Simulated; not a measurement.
# CH₄Ga (doublet): one geometry, many settings at a displaced geometry (v1)

What do other methods and options give for CH₄Ga (doublet) at this geometry, and how long do they take?

Program: an electronic-structure code, Gaussian basis. Level of theory: the settings change from run to run. These are calculated values, not measurements.

20 further runs of the same task are left out: 1 for a known fault of the program, 10 that didn't finish, 9 set aside as unsound or not needed. Runs told in other sessions of the task aren't counted.

## (1) The geometry

The geometry is a PBE0/def2-TZVP stationary point (not a proven minimum) with its atoms shifted at random (size 0.040 Å). No spin-orbit coupling is included. The filled d shell of Ga may be among the frozen orbitals whatever the setting's name suggests.

6 atoms, charge 0, spin multiplicity 2.

Atoms are counted from 1 here; the program's logs count them from 0.

Bond lengths: C1–Ga2 1.948 Å, C1–H3 1.097 Å, C1–H4 1.093 Å, Ga2–H5 1.614 Å, Ga2–H6 1.582 Å. Angles: Ga2–C1–H3 120.2°, Ga2–C1–H4 121.2°, H3–C1–H4 118.7°, C1–Ga2–H5 120.5°, C1–Ga2–H6 120.6°, H5–Ga2–H6 118.6°.

## (2) NEVPT2(3,4)/6-31G

The input, in.yaml:

```yaml
crystal:
  periodic: [false, false, false]
  atoms:
    - {symbol: C, position_ang: [0.002333, 0.013081, 1.635403]}
    - {symbol: Ga, position_ang: [0.001500, -0.003061, -0.312602]}
    - {symbol: H, position_ang: [0.049464, 0.965058, 2.178752]}
    - {symbol: H, position_ang: [-0.053313, -0.915375, 2.208554]}
    - {symbol: H, position_ang: [-0.095698, 1.377277, -1.144123]}
    - {symbol: H, position_ang: [-0.031987, -1.371068, -1.106939]}
basis:
  gaussian: {orbitals: 6-31G, point_charges: [{charge: -1.00, position_ang: [2.735, 0.488, 1.000]}]}
magnetization: {spin_polarized: false, initial_magnetization: 1}
correlation: {method: sc_nevpt2, electrons: valence, active_space: {window: {electrons: 3, orbitals: 4}, states: [{multiplicity: 2, weights: [1, 0.5, 1]}, {multiplicity: 4, weights: [1]}]}}
```

On the command line:

```bash
$ dft run in.yaml --threads 1 --pin off --events-out ev --progress --plain --max-ram 2393MiB
```

Output:

```text
Functional definition: HF
  name "HF"
  cite "Fock, Z. Phys. 61, 126 (1930) doi:10.1007/BF01340294"
  parent pbe
  exchange = exact_x
  correlation = 0
895 factors; integrals over basis functions are off by at most 1.8e-7 eV
mean field evaluation 1: about -53416.7082 eV, gradient 1.4e1 eV
mean field evaluation 2: about -53416.7374 eV, gradient 1.4e1 eV
mean field evaluation 4: about -53417.4302 eV, gradient 2.3e0 eV
mean field evaluation 8: about -53417.4417 eV, gradient 7.4e-4 eV
mean field -53417.44167837 eV, -1963.0547740375 hartree, gradient 3.7e-6 eV, S^2 0.750000; 0 other end points of the search recorded, 0 dependent functions left out
reference -53417.44167837 eV, -1963.0547740375 hartree; 21, 20 occupied and 25, 26 virtual orbitals, 895 factors
state -53417.71601901 eV, -1963.0648558703 hartree
state -53413.63867998 eV, -1962.9150164245 hartree
state -53413.10774322 eV, -1962.8955048586 hartree
state -53417.71601901 eV, -1963.0648558703 hartree; corrected -53425.26980284 eV, -1963.3424523058 hartree
state -53413.63867998 eV, -1962.9150164245 hartree; corrected -53421.34974750 eV, -1963.1983929291 hartree
state -53413.10774322 eV, -1962.8955048586 hartree; corrected -53420.54295158 eV, -1963.1687437261 hartree
state -53411.89123021 eV, -1962.8507988299 hartree
state -53411.89123021 eV, -1962.8507988299 hartree; corrected -53419.32334918 eV, -1963.1239241646 hartree
Total energy: -53421.66027924 eV, -1963.2098047603 hartree
```

It took 2.1 s on 1 thread of Arm Neoverse V1, shared host.

From the report: 24 determinants; active occupations (of the averaged states) 1.54, 0.86, 0.58, 0.02.

## (3) CCSD on ROHF/cc-pVDZ

in.yaml: that of step 2 with these lines changed.

```diff
@@ -10,4 +10,4 @@
 basis:
-  gaussian: {orbitals: 6-31G, point_charges: [{charge: -1.00, position_ang: [2.735, 0.488, 1.000]}]}
+  gaussian: {orbitals: cc-pVDZ}
 magnetization: {spin_polarized: false, initial_magnetization: 1}
-correlation: {method: sc_nevpt2, electrons: valence, active_space: {window: {electrons: 3, orbitals: 4}, states: [{multiplicity: 2, weights: [1, 0.5, 1]}, {multiplicity: 4, weights: [1]}]}}
+correlation: {method: ccsd, electrons: outside_noble_gas}
```

Launched as before.

Output:

```text
Functional definition: HF
  name "HF"
  cite "Fock, Z. Phys. 61, 126 (1930) doi:10.1007/BF01340294"
  parent pbe
  exchange = exact_x
  correlation = 0
626 factors; integrals over basis functions are off by at most 1.2e-3 eV
mean field evaluation 1: about -53424.4683 eV, gradient 1.5e1 eV
mean field evaluation 2: about -53424.4905 eV, gradient 1.5e1 eV
mean field evaluation 4: about -53425.3353 eV, gradient 1.9e0 eV
mean field evaluation 8: about -53425.3488 eV, gradient 5.5e-4 eV
mean field evaluation 16: about -53425.3483 eV, gradient 2.8e-1 eV
mean field evaluation 32: about -53421.6159 eV, gradient 6.7e-4 eV
mean field -53425.34881104 eV, -1963.3453558038 hartree, gradient 7.4e-6 eV, S^2 0.750000; 0 other end points of the search recorded, 0 dependent functions left out
15 core orbitals not correlated: weight in the atoms' cores, before any rotation towards them, 0.995 or more for the frozen orbitals, at most 0.005 for the correlated occupied ones
reference -53425.34881104 eV, -1963.3453558038 hartree; 6, 5 occupied and 40, 41 virtual orbitals, 626 factors
second order -5.07504504 eV of doubles, -0.05721228 eV of singles
cycle   1  -5.84835883 eV  change   -7.2e-1 eV  update   6.0e-2
cycle   2  -6.09678830 eV  change   -2.5e-1 eV  update   2.1e-2
cycle   3  -6.11214421 eV  change   -1.5e-2 eV  update   6.3e-3
cycle   4  -6.11125046 eV  change    8.9e-4 eV  update   2.4e-3
cycle   5  -6.11111674 eV  change    1.3e-4 eV  update   9.0e-4
cycle   6  -6.11112474 eV  change   -8.0e-6 eV  update   3.0e-4
cycle   7  -6.11115988 eV  change   -3.5e-5 eV  update   1.2e-4
cycle   8  -6.11118555 eV  change   -2.6e-5 eV  update   5.1e-5
cycle   9  -6.11117613 eV  change    9.4e-6 eV  update   2.5e-5
cycle  10  -6.11117735 eV  change   -1.2e-6 eV  update   1.3e-5
Total energy: -53431.45998839 eV, -1963.5699374290 hartree
```

Wall time 2 s (1 thread of Arm Neoverse V1, shared host).

From the report: correlation -6.1112 eV; T1 0.014; largest double amplitude 0.05.

## (4) CCSD/def2-mTZVP

in.yaml: that of step 3 with these lines changed.

```diff
@@ -10,4 +10,5 @@
 basis:
-  gaussian: {orbitals: cc-pVDZ}
-magnetization: {spin_polarized: false, initial_magnetization: 1}
-correlation: {method: ccsd, electrons: outside_noble_gas}
+  gaussian: {orbitals: def2-mTZVP}
+magnetization: {spin_polarized: true, initial_magnetization: 1}
+hamiltonian: {xc: {name: B3LYP}}
+correlation: {method: ccsd, electrons: outside_noble_gas, diis_vectors: 4}
```

The command is unchanged.

Output:

```text
Functional definition: B3LYP
  name "B3LYP"
  cite "Stephens, Devlin, Chabalowski & Frisch, J. Phys. Chem. 98, 11623 (1994) doi:10.1021/j100096a001"
  cite "Becke, Phys. Rev. A 38, 3098 (1988) doi:10.1103/PhysRevA.38.3098"
  cite "Lee, Yang & Parr, Phys. Rev. B 37, 785 (1988) doi:10.1103/PhysRevB.37.785"
  cite "Vosko, Wilk & Nusair, Can. J. Phys. 58, 1200 (1980) doi:10.1139/p80-159"
  parameter a0 = 0.2
  parameter ax = 0.72
  parameter ac = 0.81
  exchange = (1 - a0 - ax)*slater_x + ax*b88_x + a0*exact_x
  correlation = (1 - ac)*vwn_rpa_c + ac*lyp_c
650 factors; integrals over basis functions are off by at most 1.1e-3 eV
mean field evaluation 1: about -53475.2570 eV, gradient 3.3e1 eV
mean field evaluation 2: about -53475.2877 eV, gradient 3.3e1 eV
mean field evaluation 4: about -53479.6201 eV, gradient 4.2e0 eV
mean field evaluation 8: about -53479.7245 eV, gradient 4.5e-1 eV
mean field evaluation 16: about -53479.7253 eV, gradient 6.5e-5 eV
mean field -53479.72527341 eV, -1965.3436539382 hartree, gradient 4.6e-6 eV, S^2 0.753141; 0 other end points of the search recorded, 0 dependent functions left out
15 core orbitals not correlated: weight in the atoms' cores, before any rotation towards them, 0.995 or more for the frozen orbitals, at most 0.005 for the correlated occupied ones
reference -53425.76109593 eV, -1963.3605069939 hartree; 6, 5 occupied and 46, 47 virtual orbitals, 650 factors
second order -4.84511206 eV of doubles, -0.31906858 eV of singles
cycle   1  -5.57086505 eV  change   -4.1e-1 eV  update   5.7e-2
cycle   2  -5.77343442 eV  change   -2.0e-1 eV  update   1.9e-2
cycle   3  -5.80253411 eV  change   -2.9e-2 eV  update   6.2e-3
cycle   4  -5.80457187 eV  change   -2.0e-3 eV  update   2.3e-3
cycle   5  -5.80466224 eV  change   -9.0e-5 eV  update   8.7e-4
cycle   6  -5.80459742 eV  change    6.5e-5 eV  update   3.4e-4
cycle   7  -5.80476791 eV  change   -1.7e-4 eV  update   1.3e-4
cycle   8  -5.80481084 eV  change   -4.3e-5 eV  update   4.8e-5
cycle   9  -5.80484792 eV  change   -3.7e-5 eV  update   2.0e-5
cycle  10  -5.80484904 eV  change   -1.1e-6 eV  update   8.4e-6
Total energy: -53431.56594497 eV, -1963.5738312613 hartree
```

Run time: 3.6 s. Hardware: 1 thread of Arm Neoverse V1, shared host.

From the report: ⟨S²⟩ of the determinant 0.753 (pure doublet: 0.75); correlation -5.8048 eV; T1 0.017; largest double amplitude 0.04. The orbitals are Kohn-Sham ones, so correlation energy and T1 don't compare with those on Hartree-Fock orbitals.

## (5) CASSCF(5,3)/6-31G

in.yaml: that of step 4 with these lines changed.

```diff
@@ -10,5 +10,6 @@
 basis:
-  gaussian: {orbitals: def2-mTZVP}
-magnetization: {spin_polarized: true, initial_magnetization: 1}
-hamiltonian: {xc: {name: B3LYP}}
-correlation: {method: ccsd, electrons: outside_noble_gas, diis_vectors: 4}
+  gaussian: {orbitals: 6-31G}
+magnetization: {spin_polarized: false, initial_magnetization: 1}
+correlation: {active_space: {window: {electrons: 5, orbitals: 3}}}
+scf: {lower_state_search: off}
+output: {forces: true}
```

The command is unchanged.

Output:

```text
Functional definition: HF
  name "HF"
  cite "Fock, Z. Phys. 61, 126 (1930) doi:10.1007/BF01340294"
  parent pbe
  exchange = exact_x
  correlation = 0
these checks for a lower state are left out or cut short: stability, starts, cluster_reference, orbital_swaps, neighbouring_geometries, increment
506 factors; integrals over basis functions are off by at most 5.8e-4 eV
mean field evaluation 1: about -53416.0771 eV, gradient 1.4e1 eV
mean field evaluation 2: about -53416.1009 eV, gradient 1.4e1 eV
mean field evaluation 4: about -53416.8005 eV, gradient 2.2e0 eV
mean field evaluation 8: about -53416.8126 eV, gradient 4.0e-4 eV
mean field -53416.81257083 eV, -1963.0316547620 hartree, gradient 4.6e-6 eV, S^2 0.750000; 0 other end points of the search recorded, 0 dependent functions left out
reference -53416.81257083 eV, -1963.0316547620 hartree; 21, 20 occupied and 25, 26 virtual orbitals, 506 factors
state -53416.81257083 eV, -1963.0316547620 hartree
the calculation of the forces begins
Total energy: -53416.81257083 eV, -1963.0316547620 hartree
Atom 0 at     0.002333     0.013081     1.635403 Å, force     0.058223     0.186123     0.092724 eV/Å
Atom 1 at     0.001500    -0.003061    -0.312602 Å, force    -0.250755     0.300657    -0.316984 eV/Å
Atom 2 at     0.049464     0.965058     2.178752 Å, force    -0.051882    -0.853174    -0.051731 eV/Å
Atom 3 at    -0.053313    -0.915375     2.208554 Å, force     0.056124     0.706502    -0.035532 eV/Å
Atom 4 at    -0.095698     1.377277    -1.144123 Å, force     0.113106    -0.327830     0.270308 eV/Å
Atom 5 at    -0.031987    -1.371068    -1.106939 Å, force     0.075183    -0.012279     0.041215 eV/Å
Dipole moment:     0.039971    -0.010283     0.171763 e Å
Checks for a lower state left out: stability, starts, cluster_reference, orbital_swaps, neighbouring_geometries, increment
```

It took 0.72 s on 1 thread of Arm Neoverse V1, shared host.

From the report: 3 determinants; active occupations 2.00, 2.00, 1.00. With so small a space the active step adds no correlation: the energy is the mean field's.

## (6) HF (ROHF)/cc-pVDZ

in.yaml: that of step 5 with these lines changed.

```diff
@@ -10,6 +10,5 @@
 basis:
-  gaussian: {orbitals: 6-31G}
+  gaussian: {orbitals: cc-pVDZ}
 magnetization: {spin_polarized: false, initial_magnetization: 1}
-correlation: {active_space: {window: {electrons: 5, orbitals: 3}}}
-scf: {lower_state_search: off}
-output: {forces: true}
+hamiltonian: {xc: hf}
+output: {orbitals: {seedname: orbitals}}
```

Launched as before.

Output:

```text
Functional definition: HF
  name "HF"
  cite "Fock, Z. Phys. 61, 126 (1930) doi:10.1007/BF01340294"
  parent pbe
  exchange = exact_x
  correlation = 0
626 factors; integrals over basis functions are off by at most 1.2e-3 eV
mean field evaluation 1: about -53424.4683 eV, gradient 1.5e1 eV
mean field evaluation 2: about -53424.4905 eV, gradient 1.5e1 eV
mean field evaluation 4: about -53425.3353 eV, gradient 1.9e0 eV
mean field evaluation 8: about -53425.3488 eV, gradient 5.5e-4 eV
mean field -53425.34881104 eV, -1963.3453558038 hartree, gradient 1.6e-5 eV, S^2 0.750000; 0 other end points of the search recorded, 0 dependent functions left out
reference -53425.34881104 eV, -1963.3453558038 hartree; 21, 20 occupied and 40, 41 virtual orbitals, 626 factors
Total energy: -53425.34881104 eV, -1963.3453558038 hartree
```

It took 0.66 s on 1 thread of Arm Neoverse V1, shared host.

(Continued in part 2 of 2.)
